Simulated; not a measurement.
# ZrS2: moving one atom along a line, part 2 of 2

This session takes ZrS2 and sets out to map the energy as atom 1 (Zr) is pushed off its site.

DFT PBEsol, scalar-relativistic, plane waves, PAW. The steps go on from the part before.

## Step 13: Changing settings: chi_scale 0.0

The input, input.yaml:

```yaml
crystal:
  lattice:
    - [-3.6299990406, 0.0, 5.85]
    - [-3.6299990406, 0.0, -5.85]
    - [3.6299990406, -6.2873427697, 0.0]
  atoms:
    - { symbol: Zr, position: [0.5047714911, 0.5047714911, 0.5095429822] }
    - { symbol: Zr, position: [0.5, 0.5, 0.0] }
    - { symbol: Zr, position: [0.0, 0.0, 0.5] }
    - { symbol: Zr, position: [0.0, 0.0, 0.0] }
    - { symbol: S, position: [0.4579333334, 0.2087333334, 0.1666666667] }
    - { symbol: S, position: [0.4579333334, 0.2087333334, 0.6666666667] }
    - { symbol: S, position: [0.9579333334, 0.7087333334, 0.1666666667] }
    - { symbol: S, position: [0.9579333334, 0.7087333334, 0.6666666667] }
    - { symbol: S, position: [0.5420666666, 0.7912666666, 0.3333333333] }
    - { symbol: S, position: [0.5420666666, 0.7912666666, 0.8333333333] }
    - { symbol: S, position: [0.0420666667, 0.2912666666, 0.3333333333] }
    - { symbol: S, position: [0.0420666667, 0.2912666666, 0.8333333333] }
basis:
  ecutwfc: 420
kpoints:
  mp_grid: { grid: [6, 6, 6] }
hamiltonian:
  xc: pbesol
scf:
  occupations: { method: gaussian, width: 0.05 }
  initial_density: { chi_scale: 0.0 }
output:
  forces: true
  eigenvalues: true
  stress: true
```

The run is started by

```console
$ dft run input.yaml --threads 2 --pin off --max-ram 5120MiB --backend cpu --events-out ev --progress --plain --runs-dir out
```

Log (excerpt; [...] marks lines left out):

```text
Warning: RAYON_NUM_THREADS=2 ignored (pool sized by the plan → 2); use --threads N
[...]
Pseudopotentials: kind: paw
Pseudopotential: Zr, paw, valence charge 12, recommended cutoff 420 eV (normal), Zr.paw
Pseudopotential: S, paw, valence charge 6, recommended cutoff 420 eV (normal), S.paw
Functional definition: PBEsol
[...]
Crystal: 12 atoms, lattice volume = 267.030 Å³
Basis set: ecut = 420 eV, 5219 PW (Γ), exchange–correlation on 96×96×100 points (8 copies of the dense FFT grid, shifted against one another)
Bands: 60, of which v1, the nominal top of the filled ones, is band 48 counted from 1 (47 counted from 0)
Symmetry: 2 space group operations
Space group: Cm (ITA 8), of the structure as read, at distance tolerance 6.4e-5 Å
k-points: 68 of 216 (time reversal used)
[...]
SCF iter   9: F=-23612.601121 eV  HF=-23612.601121 eV  |F-HF|=1.34e-8  |Δ(HF+E_count)|=   1.49e-7  Δρ=3.30e-6  dr2=5.19e-8  ethr=1.04e-10  ⟨swp⟩=10.1  Hψ=18734  notcnv=0
[...]
SCF converged after 9 iterations
Free energy (F): -23612.601121 eV
[...]
E sigma→0 (E₀):  -23612.601121 eV
Fermi energy:    7.666198 eV
[...]
--- Forces (eV/Å), atoms counted from 1 ---
  atom   1  Zr     0.00000000     0.62571843    -0.00054865
  atom   2  Zr     0.21732126    -0.27094897     0.06619555
  atom   3  Zr     0.00000000     0.12265630    -0.12882755
  atom   4  Zr    -0.21732126    -0.27094897     0.06619555
  atom   5  S      0.00000000    -0.01582221    -0.18613442
  atom   6  S      0.00725141    -0.02892971    -0.00714180
  atom   7  S      0.00000000    -0.00795627    -0.07763874
  atom   8  S     -0.00725141    -0.02892971    -0.00714180
[...]
--- Stress (GPa, compression-positive) ---
       -0.386684       0.000000       0.000000
        0.000000      -0.344048       0.036465
        0.000000       0.036465      -0.316266
  P = ⅓ Tr σ = -0.3490 GPa (-3.490 kbar)
--- Band table (eV; the first three rows and the last of 68) ---
[...]
```

Run time: 36 s. Hardware: 2 threads of Intel Xeon Platinum 8488C (Sapphire Rapids), shared host; peak memory 1.1 GiB.

| run | ending | energy change | pressure (GPa) | gap (eV) | force (eV/Å) | cycles | time |
| --- | --- | --- | --- | --- | --- | --- | --- |
| step 12 | converged | 0 | -0.3 | 0.72 | 0.63 | 7 | 31 s |
| variant | converged | 0.0 meV/atom | -0.3 | 0.72 | 0.63 | 9 | 36 s |

The changed start doesn't alter the result here (within 0.5 meV/atom). Cost: 9 SCF cycles against 7.

## Step 14: Point x = 0.270 Å

The input, input.yaml:

```yaml
crystal:
  lattice:
    - [-3.6299990406, 0.0, 5.85]
    - [-3.6299990406, 0.0, -5.85]
    - [3.6299990406, -6.2873427697, 0.0]
  atoms:
    - { symbol: Zr, position: [0.4785282901, 0.4785282901, 0.4570565802] }
    - { symbol: Zr, position: [0.5, 0.5, 0.0] }
    - { symbol: Zr, position: [0.0, 0.0, 0.5] }
    - { symbol: Zr, position: [0.0, 0.0, 0.0] }
    - { symbol: S, position: [0.4579333334, 0.2087333334, 0.1666666667] }
    - { symbol: S, position: [0.4579333334, 0.2087333334, 0.6666666667] }
    - { symbol: S, position: [0.9579333334, 0.7087333334, 0.1666666667] }
    - { symbol: S, position: [0.9579333334, 0.7087333334, 0.6666666667] }
    - { symbol: S, position: [0.5420666666, 0.7912666666, 0.3333333333] }
    - { symbol: S, position: [0.5420666666, 0.7912666666, 0.8333333333] }
    - { symbol: S, position: [0.0420666667, 0.2912666666, 0.3333333333] }
    - { symbol: S, position: [0.0420666667, 0.2912666666, 0.8333333333] }
basis:
  ecutwfc: 420
kpoints:
  mp_grid: { grid: [6, 6, 6] }
hamiltonian:
  xc: pbesol
scf:
  occupations: { method: gaussian, width: 0.05 }
output:
  forces: true
  stress: true
  eigenvalues: true
```

The run is started by

```console
$ dft run input.yaml --threads 2 --pin off --max-ram 5120MiB --backend cpu --events-out ev --progress --plain --runs-dir out
```

Log (excerpt; [...] marks lines left out):

```text
Warning: RAYON_NUM_THREADS=2 ignored (pool sized by the plan → 2); use --threads N
[...]
[... 4 set-up lines as earlier in the session ...]
[...]
Crystal: 12 atoms, lattice volume = 267.030 Å³
Basis set: ecut = 420 eV, 5219 PW (Γ), exchange–correlation on 96×96×100 points (8 copies of the dense FFT grid, shifted against one another)
Bands: 60, of which v1, the nominal top of the filled ones, is band 48 counted from 1 (47 counted from 0)
[... 2 set-up lines as earlier in the session ...]
k-points: 68 of 216 (time reversal used)
[...]
SCF iter   8: F=-23612.214622 eV  HF=-23612.214622 eV  |F-HF|=2.98e-10  |Δ(HF+E_count)|=   4.77e-8  Δρ=1.63e-6  dr2=1.56e-8  ethr=1.04e-10  ⟨swp⟩=9.4  Hψ=14394  notcnv=0
[...]
SCF converged after 8 iterations
Free energy (F): -23612.214622 eV
[...]
E sigma→0 (E₀):  -23612.214622 eV
Fermi energy:    7.668271 eV
[...]
--- Forces (eV/Å), atoms counted from 1 ---
  atom   1  Zr     0.00000000    -3.19751270    -0.25521941
  atom   2  Zr    -0.96452103     1.19291146    -0.28908828
  atom   3  Zr     0.00000000    -0.51575980     0.55527912
  atom   4  Zr     0.96452103     1.19291146    -0.28908828
  atom   5  S      0.00000000     0.81197806     0.97066720
  atom   6  S      0.00109970     0.13587503    -0.32534694
  atom   7  S      0.00000000     0.02850164    -0.04922645
  atom   8  S     -0.00109970     0.13587503    -0.32534694
[...]
--- Stress (GPa, compression-positive) ---
       -0.014250       0.000000       0.000000
        0.000000       0.822747       0.761197
        0.000000       0.761197       0.374626
  P = ⅓ Tr σ = 0.3944 GPa (3.944 kbar)
--- Band table (eV; the first three rows and the last of 68) ---
[...]
```

Wall time 32 s (2 threads of Intel Xeon Platinum 8488C (Sapphire Rapids), shared host); peak memory 1.1 GiB.

## Step 15: Changing settings: xc_grid 3, scf.algorithm density_mixing, eigensolver.kind davidson

input.yaml, as its differences from that of step 14:

```diff
@@ -20,2 +20,3 @@
   ecutwfc: 420
+  xc_grid: 3
 kpoints:
@@ -26,5 +27,7 @@
   occupations: { method: gaussian, width: 0.05 }
+  algorithm: density_mixing
+  eigensolver: { kind: davidson }
 output:
   forces: true
+  eigenvalues: true
   stress: true
-  eigenvalues: true
```

The run is started by

```console
$ dft run input.yaml --threads 2 --pin off --max-ram 5120MiB --backend cpu --events-out ev --progress --plain --runs-dir out
```

Log (excerpt; [...] marks lines left out):

```text
Warning: RAYON_NUM_THREADS=2 ignored (pool sized by the plan → 2); use --threads N
[...]
[... 4 set-up lines as earlier in the session ...]
[...]
Crystal: 12 atoms, lattice volume = 267.030 Å³
Basis set: ecut = 420 eV, 5219 PW (Γ), exchange–correlation on 144×144×150 points (27 copies of the dense FFT grid, shifted against one another)
Bands: 60, of which v1, the nominal top of the filled ones, is band 48 counted from 1 (47 counted from 0)
[... 2 set-up lines as earlier in the session ...]
k-points: 68 of 216 (time reversal used)
[...]
SCF iter   8: F=-23612.214629 eV  HF=-23612.214629 eV  |F-HF|=8.90e-9  |Δ(HF+E_count)|=   5.33e-8  Δρ=1.93e-6  dr2=2.37e-8  ethr=1.21e-10  ⟨swp⟩=3.3  Hψ=8813  notcnv=0
[...]
SCF converged after 8 iterations
Free energy (F): -23612.214629 eV
[...]
E sigma→0 (E₀):  -23612.214629 eV
Fermi energy:    7.668270 eV
[...]
--- Forces (eV/Å), atoms counted from 1 ---
  atom   1  Zr     0.00000000    -3.19751976    -0.25522145
  atom   2  Zr    -0.96450820     1.19291220    -0.28908855
  atom   3  Zr     0.00000000    -0.51574241     0.55528063
  atom   4  Zr     0.96450820     1.19291220    -0.28908855
  atom   5  S      0.00000000     0.81201950     0.97068774
  atom   6  S      0.00108929     0.13585187    -0.32533335
  atom   7  S      0.00000000     0.02851811    -0.04922393
  atom   8  S     -0.00108929     0.13585187    -0.32533335
[...]
--- Stress (GPa, compression-positive) ---
       -0.014072       0.000000       0.000000
        0.000000       0.822925       0.761202
        0.000000       0.761202       0.374644
  P = ⅓ Tr σ = 0.3945 GPa (3.945 kbar)
--- Band table (eV; the first three rows and the last of 68) ---
[...]
```

It took 49 s on 2 threads of Intel Xeon Platinum 8488C (Sapphire Rapids), shared host; peak memory 1 GiB.

| run | ending | energy change | pressure (GPa) | gap (eV) | force (eV/Å) | cycles | time |
| --- | --- | --- | --- | --- | --- | --- | --- |
| step 14 | converged | 0 | 0.4 | 0.74 | 3.21 | 8 | 32 s |
| variant | converged | 0.0 meV/atom | 0.4 | 0.74 | 3.21 | 8 | 49 s |

Changing the numerical grids and solver hardly moves the energy: 0.0 meV/atom. Cost: 49 s against 32 s.

## Step 16: x = 0.210 Å

input.yaml, as its differences from that of step 14:

```diff
@@ -6,3 +6,3 @@
   atoms:
-    - { symbol: Zr, position: [0.4785282901, 0.4785282901, 0.4570565802] }
+    - { symbol: Zr, position: [0.4832997812, 0.4832997812, 0.4665995624] }
     - { symbol: Zr, position: [0.5, 0.5, 0.0] }
```

The run is started by

```console
$ dft run input.yaml --threads 2 --pin off --max-ram 5120MiB --backend cpu --events-out ev --progress --plain --runs-dir out
```

Log (excerpt; [...] marks lines left out):

```text
[...]
SCF converged after 7 iterations
Free energy (F): -23612.381159 eV
[...]
E sigma→0 (E₀):  -23612.381159 eV
Fermi energy:    7.668714 eV
[...]
--- Forces (eV/Å), atoms counted from 1 ---
  atom   1  Zr     0.00000000    -2.36920777    -0.11492122
  atom   2  Zr    -0.75350245     0.93526346    -0.22741322
  atom   3  Zr     0.00000000    -0.41237251     0.43955831
  atom   4  Zr     0.75350245     0.93526346    -0.22741322
  atom   5  S      0.00000000     0.49520618     0.63358825
  atom   6  S     -0.00123846     0.10242374    -0.27764686
  atom   7  S      0.00000000     0.02395934    -0.05573741
  atom   8  S      0.00123846     0.10242374    -0.27764686
[...]
--- Stress (GPa, compression-positive) ---
       -0.172242       0.000000       0.000000
        0.000000       0.340412       0.454814
        0.000000       0.454814       0.079111
  P = ⅓ Tr σ = 0.0824 GPa (0.824 kbar)
--- Band table (eV; the first three rows and the last of 68) ---
[...]
```

Wall time 32 s (2 threads of Intel Xeon Platinum 8488C (Sapphire Rapids), shared host); peak memory 1.1 GiB.

## Step 17: A run with other settings

input.yaml, as its differences from that of step 16:

```diff
@@ -26,5 +26,6 @@
   occupations: { method: gaussian, width: 0.05 }
+  convergence: { dr2_threshold: 0.0001 }
 output:
   forces: true
+  eigenvalues: true
   stress: true
-  eigenvalues: true
```

The run is started by

```console
$ dft run input.yaml --threads 2 --pin off --max-ram 5120MiB --backend cpu --events-out ev --progress --plain --runs-dir out
```

Log (excerpt; [...] marks lines left out):

```text
Warning: scf.convergence.dr2_threshold = 1e-4 eV is looser than this run's default, which is 1e-7 eV or tighter. The error in the forces grows as the threshold's square root, so leave the key out unless less accurate forces are enough
Warning: output.stress: scf.convergence.dr2_threshold = 1e-4 eV is looser than the 1.2e-9 eV advised for a printed stress (1e-10 eV for each atom of the cell: 12). What an SCF threshold leaves in a stress goes as its square root, and in the free energy as the threshold itself, and one [...]
Warning: RAYON_NUM_THREADS=2 ignored (pool sized by the plan → 2); use --threads N
[...]
[... 4 set-up lines as earlier in the session ...]
[...]
Crystal: 12 atoms, lattice volume = 267.030 Å³
Basis set: ecut = 420 eV, 5219 PW (Γ), exchange–correlation on 96×96×100 points (8 copies of the dense FFT grid, shifted against one another)
Bands: 60, of which v1, the nominal top of the filled ones, is band 48 counted from 1 (47 counted from 0)
[...]
[... 1 set-up line as earlier in the session ...]
k-points: 68 of 216 (time reversal used)
[...]
SCF iter   1: F=—  HF=-23612.414679 eV  |F-HF|=—  |Δ(HF+E_count)|=         —  Δρ=5.45e-3  dr2=1.68e-1  ethr=1.77e-3  ⟨swp⟩=6.2  Hψ=16115  notcnv=0  defer=50
[...]
SCF iter   6: F=-23612.381158 eV  HF=-23612.381158 eV  |F-HF|=6.54e-8  |Δ(HF+E_count)|=   3.96e-6  Δρ=1.22e-5  dr2=9.01e-7  ethr=5.83e-9  ⟨swp⟩=7.5  Hψ=12400  notcnv=0
[...]
SCF converged after 6 iterations
Free energy (F): -23612.381158 eV
[...]
E sigma→0 (E₀):  -23612.381158 eV
Fermi energy:    7.668785 eV
[...]
--- Forces (eV/Å), atoms counted from 1 ---
  atom   1  Zr     0.00000000    -2.36919345    -0.11492893
  atom   2  Zr    -0.75344982     0.93521492    -0.22744932
  atom   3  Zr     0.00000000    -0.41236090     0.43963277
  atom   4  Zr     0.75344982     0.93521492    -0.22744932
  atom   5  S      0.00000000     0.49501682     0.63355569
  atom   6  S     -0.00124073     0.10258965    -0.27757652
  atom   7  S      0.00000000     0.02379900    -0.05567684
  atom   8  S      0.00124073     0.10258965    -0.27757652
[...]
--- Stress (GPa, compression-positive) ---
       -0.171366       0.000000       0.000000
        0.000000       0.341212       0.454757
        0.000000       0.454757       0.079176
  P = ⅓ Tr σ = 0.0830 GPa (0.830 kbar)
--- Band table (eV; the first three rows and the last of 68) ---
[...]
```

Run time: 30 s. Hardware: 2 threads of Intel Xeon Platinum 8488C (Sapphire Rapids), shared host; peak memory 1.1 GiB.

## Step 18: Checking the result

This run ends as converged, with warnings (force scf threshold loose, stress scf threshold loose). Its log warns: «scf.convergence.dr2_threshold = 1e-4 eV is looser than this run's default, which is 1e-7 eV or tighter. The error in the forces grows as the threshold's square root ...»

The threshold asked is loose, but the program put off the close and ended at dr2 = 9.0e-7, so little accuracy was lost here.

To undo it: delete scf.convergence.dr2_threshold (the default then holds).

| run | ending | energy change | pressure (GPa) | gap (eV) | force (eV/Å) | cycles | time |
| --- | --- | --- | --- | --- | --- | --- | --- |
| step 16 | converged | 0 | 0.1 | 0.73 | 2.37 | 7 | 32 s |
| altered | converged | 0.0 meV/atom | 0.1 | 0.73 | 2.37 | 6 | 30 s |

The changed convergence setting doesn't alter the result here (within 0.5 meV/atom). Cost: 6 SCF cycles against 7.

## Step 19: At x = 0.150 Å

input.yaml, as its differences from that of step 16:

```diff
@@ -6,3 +6,3 @@
   atoms:
-    - { symbol: Zr, position: [0.4832997812, 0.4832997812, 0.4665995624] }
+    - { symbol: Zr, position: [0.4880712723, 0.4880712723, 0.4761425446] }
     - { symbol: Zr, position: [0.5, 0.5, 0.0] }
```

The run is started by

```console
$ dft run input.yaml --threads 2 --pin off --max-ram 5120MiB --backend cpu --events-out ev --progress --plain --runs-dir out
```

Log (excerpt; [...] marks lines left out):

```text
Warning: RAYON_NUM_THREADS=2 ignored (pool sized by the plan → 2); use --threads N
[...]
[... 4 set-up lines as earlier in the session ...]
[...]
Crystal: 12 atoms, lattice volume = 267.030 Å³
Basis set: ecut = 420 eV, 5219 PW (Γ), exchange–correlation on 96×96×100 points (8 copies of the dense FFT grid, shifted against one another)
Bands: 60, of which v1, the nominal top of the filled ones, is band 48 counted from 1 (47 counted from 0)
[... 2 set-up lines as earlier in the session ...]
k-points: 68 of 216 (time reversal used)
[...]
SCF iter   7: F=-23612.500622 eV  HF=-23612.500622 eV  |F-HF|=1.53e-8  |Δ(HF+E_count)|=   3.31e-7  Δρ=3.15e-6  dr2=5.14e-8  ethr=1.04e-10  ⟨swp⟩=10.1  Hψ=15195  notcnv=0
[...]
SCF converged after 7 iterations
Free energy (F): -23612.500622 eV
[...]
E sigma→0 (E₀):  -23612.500622 eV
Fermi energy:    7.668251 eV
[...]
--- Forces (eV/Å), atoms counted from 1 ---
  atom   1  Zr     0.00000000    -1.62561333    -0.03752629
  atom   2  Zr    -0.54064199     0.67270884    -0.16399150
  atom   3  Zr     0.00000000    -0.30086644     0.31823096
  atom   4  Zr     0.54064199     0.67270884    -0.16399150
  atom   5  S      0.00000000     0.26587565     0.36680543
  atom   6  S     -0.00297398     0.07116715    -0.22514844
  atom   7  S      0.00000000     0.01821951    -0.06181621
  atom   8  S      0.00297398     0.07116715    -0.22514844
[...]
--- Stress (GPa, compression-positive) ---
       -0.288014       0.000000       0.000000
        0.000000      -0.023990       0.229866
        0.000000       0.229866      -0.134737
  P = ⅓ Tr σ = -0.1489 GPa (-1.489 kbar)
--- Band table (eV; the first three rows and the last of 68) ---
[...]
```

Wall time 30 s (2 threads of Intel Xeon Platinum 8488C (Sapphire Rapids), shared host); peak memory 1.1 GiB.

## Step 20: At x = 0.090 Å

input.yaml, as its differences from that of step 19:

```diff
@@ -6,3 +6,3 @@
   atoms:
-    - { symbol: Zr, position: [0.4880712723, 0.4880712723, 0.4761425446] }
+    - { symbol: Zr, position: [0.4928427634, 0.4928427634, 0.4856855267] }
     - { symbol: Zr, position: [0.5, 0.5, 0.0] }
```

The run is started by

```console
$ dft run input.yaml --threads 2 --pin off --max-ram 5120MiB --backend cpu --events-out ev --progress --plain --runs-dir out
```

Log (excerpt; [...] marks lines left out):

```text
Warning: RAYON_NUM_THREADS=2 ignored (pool sized by the plan → 2); use --threads N
[...]
[... 4 set-up lines as earlier in the session ...]
[...]
Crystal: 12 atoms, lattice volume = 267.030 Å³
Basis set: ecut = 420 eV, 5219 PW (Γ), exchange–correlation on 96×96×100 points (8 copies of the dense FFT grid, shifted against one another)
Bands: 60, of which v1, the nominal top of the filled ones, is band 48 counted from 1 (47 counted from 0)
[... 2 set-up lines as earlier in the session ...]
k-points: 68 of 216 (time reversal used)
[...]
SCF iter   7: F=-23612.577544 eV  HF=-23612.577544 eV  |F-HF|=7.47e-9  |Δ(HF+E_count)|=   2.55e-7  Δρ=2.96e-6  dr2=4.31e-8  ethr=1.04e-10  ⟨swp⟩=9.6  Hψ=15029  notcnv=0
[...]
SCF converged after 7 iterations
Free energy (F): -23612.577544 eV
[...]
E sigma→0 (E₀):  -23612.577544 eV
Fermi energy:    7.667069 eV
[...]
--- Forces (eV/Å), atoms counted from 1 ---
  atom   1  Zr     0.00000000    -0.94750787    -0.00472510
  atom   2  Zr    -0.32558710     0.40573225    -0.09907557
  atom   3  Zr     0.00000000    -0.18314440     0.19268897
  atom   4  Zr     0.32558710     0.40573225    -0.09907557
  atom   5  S      0.00000000     0.11292807     0.15716287
  atom   6  S     -0.00351895     0.04193855    -0.16797341
  atom   7  S      0.00000000     0.01146640    -0.06733120
  atom   8  S      0.00351895     0.04193855    -0.16797341
[...]
--- Stress (GPa, compression-positive) ---
       -0.363547       0.000000       0.000000
        0.000000      -0.267866       0.082228
        0.000000       0.082228      -0.273656
  P = ⅓ Tr σ = -0.3017 GPa (-3.017 kbar)
--- Band table (eV; the first three rows and the last of 68) ---
[...]
```

It took 31 s on 2 threads of Intel Xeon Platinum 8488C (Sapphire Rapids), shared host; peak memory 1.1 GiB.

## Step 21: Results of the scan

Collected from the runs (energy zero: the undisturbed cell):

| x (Å) | ΔE (meV/cell) | force on the moved atoms (eV/Å) | pressure (GPa) | gap on the mesh (eV) |
| --- | --- | --- | --- | --- |
| -0.300 | 507.8 | 3.648 | 0.6 | 0.74 |
| -0.180 | 173.4 | 1.988 | 0.0 | 0.73 |
| -0.060 | 18.7 | 0.626 | -0.3 | 0.72 |
| 0.000 | 0.0 | 0.000 | -0.4 | 0.72 |
| 0.090 | 42.3 | -0.948 | -0.3 | 0.72 |
| 0.120 | 75.7 | -1.280 | -0.2 | 0.73 |
| 0.150 | 119.2 | -1.626 | -0.1 | 0.73 |
| 0.210 | 238.7 | -2.369 | 0.1 | 0.73 |
| 0.240 | 315.7 | -2.772 | 0.2 | 0.73 |
| 0.270 | 405.2 | -3.197 | 0.4 | 0.74 |

Not run, since symmetry makes them alike: 0.300 repeats -0.300, -0.240 repeats 0.240, 0.180 repeats -0.180, -0.120 repeats 0.120, 0.060 repeats -0.060. Energy, pressure and gap are the same there.

## Step 22: Results

What follows sums up all 2 parts.

| quantity | value |
| --- | --- |
| force constant along x, from the points at -0.060, 0 and 0.090 Å | 10.47 eV/Å² |
| step 8, run with occupations.method cold, occupations.width 0.2, mixing.algorithm broyden, mixing.beta 0.1, mixing.ndim 8 (against step 7) | 0.0 meV/atom |
| step 10, run with dr2_threshold 0.0001 (against step 9) | converged, 6 SCF cycles |
| step 13, run with chi_scale 0.0 (against step 12) | 0.0 meV/atom |
| step 15, run with xc_grid 3, scf.algorithm density_mixing, eigensolver.kind davidson (against step 14) | 0.0 meV/atom |
| step 17, run with dr2_threshold 0.0001 (against step 16) | converged, 6 SCF cycles |

What this shows: The restoring force grows by 10.47 eV/Å per Å near the site; for the mass of Zr against a rigid frame that is a vibration of about 177 cm⁻¹. The undisturbed cell stays the lowest of the sampled points. The gap on the mesh stays between 0.72 and 0.74 eV. Where a structure here is layered, its layers are held mostly by dispersion, which this level lacks, so their spacing and the stiffness across them are unreliable there.
